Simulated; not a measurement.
# An interface of Al on SiC, part 2 of 2

Aim: for SiC, build the interface, and read its line-up and energy.

DFT PBE, scalar-relativistic, plane waves, PAW. Earlier steps stand in the parts before.

### 4 The substrate alone at its places in the stack

The COD entry's cell or inner coordinates are ideal or old and differ from later refinements, so a difference from it is no clean test against experiment.

input.yaml reads:

```yaml
crystal:
  lattice:
    - [6.1938710141, 0.0, 0.0]
    - [0.0, 6.1938710141, 0.0]
    - [0.0, 0.0, 29.1828197873]
  atoms:
    - { symbol: C, position: [-0.0159543964, 0.124187787, 0.2674942983] }
    - { symbol: C, position: [-0.0159861135, 0.9000007302, 0.2672354332] }
    - { symbol: C, position: [0.4841128709, 0.1241233779, 0.2675843776] }
    - { symbol: C, position: [0.4841031233, 0.899902486, 0.2673416279] }
    - { symbol: Si, position: [0.734226991, 0.789231453, 0.2947643504] }
    - { symbol: Si, position: [0.7341972257, 0.23395726, 0.2952054083] }
    - { symbol: Si, position: [0.2338959225, 0.789135643, 0.294719175] }
    - { symbol: Si, position: [0.2339787815, 0.2338681309, 0.2951673184] }
    - { symbol: C, position: [0.7342532365, 0.0100240709, 0.3404683956] }
    - { symbol: C, position: [0.7343152547, 0.5125125621, 0.3260042519] }
    - { symbol: C, position: [0.2337761196, 0.009869904, 0.3404243223] }
    - { symbol: C, position: [0.2339786818, 0.5123286817, 0.3259574546] }
    - { symbol: Si, position: [0.4840717262, 0.5134587274, 0.3668328713] }
    - { symbol: Si, position: [0.4838962775, 0.0095721949, 0.3749137197] }
    - { symbol: Si, position: [-0.0157223578, 0.5130019037, 0.3670144816] }
    - { symbol: Si, position: [-0.0158862945, 0.0097174439, 0.3751206218] }
    - { symbol: C, position: [0.4839994083, 0.7516346289, 0.4091630983] }
    - { symbol: C, position: [0.4837985284, 0.2717830214, 0.40743309] }
    - { symbol: C, position: [-0.015586048, 0.751310364, 0.4093867327] }
    - { symbol: C, position: [-0.0160149731, 0.2716638753, 0.4079182276] }
    - { symbol: Si, position: [0.2353385199, 0.2705538577, 0.4447328762] }
    - { symbol: Si, position: [0.234770158, 0.7548907605, 0.4470963686] }
    - { symbol: Si, position: [0.7324162674, 0.2682966668, 0.4446696507] }
    - { symbol: Si, position: [0.7337781946, 0.7531255764, 0.4469150059] }
    - { symbol: C, position: [0.2356124995, 0.5102996316, 0.485281919] }
    - { symbol: C, position: [0.2350347201, 0.0154226788, 0.481566327] }
    - { symbol: C, position: [0.7315900773, 0.5080904902, 0.485009985] }
    - { symbol: C, position: [0.7333970213, 0.0117825772, 0.4813869676] }
    - { symbol: Si, position: [-0.016710116, 0.0642529393, 0.517821671] }
    - { symbol: Si, position: [-0.0160559341, 0.45210713, 0.5205414175] }
    - { symbol: Si, position: [0.4850672603, 0.0410735251, 0.5189065788] }
    - { symbol: Si, position: [0.4843930285, 0.47323268, 0.5234078737] }
basis:
  ecutwfc: 420
kpoints:
  mp_grid: { grid: [6, 6, 1] }
hamiltonian:
  xc: pbe
scf:
  occupations: { method: gaussian, width: 0.1 }
output:
  forces: true
  stress: true
  eigenvalues: true
  write_density: true
  write_potential: true
  elf: true
  volumetric_format: npy
efield:
  axis: 3
  dipole_correction: true
  ramp_width: 0.04
```

Launch:

```sh
$ dft run input.yaml --threads 4 --pin off --max-ram 10240MiB --backend cpu --events-out ev --progress --plain --runs-dir out
```

What it wrote (excerpt; [...] marks lines left out):

```text
Warning: RAYON_NUM_THREADS=4 ignored (pool sized by the plan → 4); use --threads N
[...]
Pseudopotentials: kind: paw
Pseudopotential: C, paw, valence charge 4, recommended cutoff 420 eV (normal), C.paw
Pseudopotential: Si, paw, valence charge 4, recommended cutoff 420 eV (normal), Si.paw
Functional definition: PBE
[...]
Crystal: 32 atoms, lattice volume = 1119.571 Å³
Basis set: ecut = 420 eV, 21901 PW (Γ), exchange–correlation on 90×90×400 points (8 copies of the dense FFT grid, shifted against one another)
Bands: 96, of which v1, the nominal top of the filled ones, is band 64 counted from 1 (63 counted from 0)
Symmetry: 1 space group operations
Space group: P1 (ITA 1), of the structure as read, at distance tolerance 1.0e-4 Å
k-points: 20 of 36 (time reversal used)
[...]
SCF iter   1: F=—  HF=-14179.583695 eV  |F-HF|=—  |Δ(HF+E_count)|=         —  Δρ=3.53e-3  dr2=2.82e-1  ethr=1.77e-3  p=-0.039 e·Å  D=-6.36e-3 V/Å  ΔV_dip=0.19 eV  dr2_dipole=6.40e-2  V_vac-E_F(+/−)=4.98/4.80 eV  ⟨swp⟩=8.4  Hψ=11217  notcnv=0  defer=324
[...]
WARN: The output density's exchange-correlation potential varies sharply where the density is thin. Do not read a vacuum level from v_tot or v_xc, or from such a field of the output density. On a cell that repeats whose density bears no net charge and no dipole along the vacuum's axis use [...]
SCF converged after 11 iterations
Free energy (F): -14179.554693 eV
[...]
E sigma→0 (E₀):  -14179.537505 eV
Entropy (-TS):   -0.034377 eV (-1.074 meV/atom)
Fermi energy:    -0.381186 eV
Dipole field:    D = -0.015573 V/Å  (p = -0.096354 e·Å, saw-weighted, corrected)
Work function:   Φ+ = 5.2311 eV   Φ− = 4.7766 eV
Levels:          The Fermi level and band energies are counted from a zero that moves with the ramp; work functions are not
[...]
--- Forces (eV/Å), atoms counted from 1 ---
  atom   1  C     -0.00072681    -0.13465766    -0.06573004
  atom   2  C      0.00058365     0.13962401    -0.06992240
  atom   3  C      0.00039382    -0.14269101    -0.07198435
  atom   4  C     -0.00014514     0.14367007    -0.07585273
  atom   5  Si    -0.00415970    -0.06125122     0.10648082
  atom   6  Si    -0.00406262     0.05687287     0.10218461
  atom   7  Si     0.00411104    -0.06089095     0.10732861
  atom   8  Si     0.00323385     0.05583195     0.10384231
[...]
--- Stress (GPa, compression-positive) ---
        2.027058       0.000598      -0.009924
        0.000598      -2.459032       0.067132
       -0.009924       0.067132      -0.081300
  P = ⅓ Tr σ = -0.1711 GPa (-1.711 kbar)
--- Band table (eV; the first three rows and the last of 20) ---
[...]
```

Wall time 51 s (4 threads of Intel Xeon 6975P-C (Granite Rapids), shared host); peak memory 3.3 GiB.

Read from this run: work function 5.23 eV (top face), 4.78 eV (bottom face); dipole along +c -0.096 e·Å per cell.

### 5 The film alone at its places in the stack

input.yaml reads:

```yaml
crystal:
  lattice:
    - [6.1938710141, 0.0, 0.0]
    - [0.0, 6.1938710141, 0.0]
    - [0.0, 0.0, 29.1828197873]
  atoms:
    - { symbol: Al, position: [0.0360491708, -0.0254358341, 0.5992580675] }
    - { symbol: Al, position: [0.2324908606, 0.3867962207, 0.5991010071] }
    - { symbol: Al, position: [0.4479733948, 0.7778828297, 0.5892190735] }
    - { symbol: Al, position: [0.629921327, 0.1913522715, 0.5959024361] }
    - { symbol: Al, position: [0.8375735273, 0.5772859143, 0.5978981189] }
    - { symbol: Al, position: [0.7293702906, 0.8800636225, 0.6653346055] }
    - { symbol: Al, position: [0.9362360889, 0.2798773344, 0.6673663014] }
    - { symbol: Al, position: [0.1349230585, 0.6829409259, 0.6668374392] }
    - { symbol: Al, position: [0.33961789, 0.0771680042, 0.6663609167] }
    - { symbol: Al, position: [0.5325105993, 0.484284001, 0.6678151137] }
    - { symbol: Al, position: [0.4321983577, 0.7796372236, 0.7384895102] }
    - { symbol: Al, position: [0.637662663, 0.186129535, 0.7372769886] }
    - { symbol: Al, position: [0.8351538905, 0.5894242778, 0.7389208728] }
    - { symbol: Al, position: [0.0306948485, -0.0241045061, 0.7398675683] }
    - { symbol: Al, position: [0.2314313349, 0.3721113458, 0.7379726914] }
basis:
  ecutwfc: 420
kpoints:
  mp_grid: { grid: [6, 6, 1] }
hamiltonian:
  xc: pbe
scf:
  occupations: { method: gaussian, width: 0.1 }
output:
  forces: true
  stress: true
  eigenvalues: true
efield:
  axis: 3
  dipole_correction: true
  ramp_width: 0.04
```

Launch:

```sh
$ dft run input.yaml --threads 4 --pin off --max-ram 10240MiB --backend cpu --events-out ev --progress --plain --runs-dir out
```

What it wrote (excerpt; [...] marks lines left out):

```text
Warning: RAYON_NUM_THREADS=4 ignored (pool sized by the plan → 4); use --threads N
[...]
[... 3 set-up lines as earlier in the session ...]
[...]
Crystal: 15 atoms, lattice volume = 1119.571 Å³
Basis set: ecut = 420 eV, 21901 PW (Γ), exchange–correlation on 90×90×400 points (8 copies of the dense FFT grid, shifted against one another)
Bands: 38, of which v1, the nominal top of the filled ones, is band 23 counted from 1 (22 counted from 0)
[... 2 set-up lines as earlier in the session ...]
k-points: 20 of 36 (time reversal used)
[...]
Fermi energy:    -1.595950 eV
Dipole field:    D = -0.000144 V/Å  (p = -0.000892 e·Å, saw-weighted, corrected)
Work function:   Φ+ = 4.3310 eV   Φ− = 4.3267 eV
Levels:          The Fermi level and band energies are counted from a zero that moves with the ramp; work functions are not
[...]
--- Forces (eV/Å), atoms counted from 1 ---
  atom   1  Al     0.05498154     0.19533219    -0.44993131
  atom   2  Al     0.02841526    -0.13822472    -0.39356719
  atom   3  Al    -0.19012385     0.11698960     0.19825808
  atom   4  Al     0.11651192    -0.20225310    -0.16989925
  atom   5  Al    -0.00207107     0.02470090    -0.30070612
  atom   6  Al     0.07388421     0.04346506     0.19343522
  atom   7  Al    -0.09260366    -0.03772072     0.13174111
  atom   8  Al     0.05679522    -0.00411332     0.22016033
[...]
--- Stress (GPa, compression-positive) ---
        0.026647       0.006385       0.007950
        0.006385       0.019141      -0.001760
        0.007950      -0.001760       0.451201
  P = ⅓ Tr σ = 0.1657 GPa (1.657 kbar)
--- Band table (eV; the first three rows and the last of 20) ---
[...]
```

It took 13 s on 4 threads of Intel Xeon 6975P-C (Granite Rapids), shared host; peak memory 1.8 GiB.

From the log: work function 4.33 eV.

### 6 What the interface gives

```
                                    quantity                value
               distance across the interface               1.92 Å
slope of the mean potential in base and film  -0.160, +0.103 eV/Å
 excess energy, interface and two free faces            5.91 J/m²
             work of separation, rigid parts            2.29 J/m²
```

### 7 Summary of results

This closing draws on all 2 parts.

| quantity | value |
| --- | --- |
| excess energy, interface and two free faces (shift (0.5, 0.5)) | 5.91 J/m² |
| work of separation, rigid parts (shift (0.5, 0.5)) | 2.29 J/m² |

The mean potential slopes too steeply across these thin layers for an offset or barrier to be read. Against the base's bulk and the strained film's bulk the cell costs 5.91 J/m² for the interface and two free faces. Pulling the frozen parts apart takes 2.29 J/m².
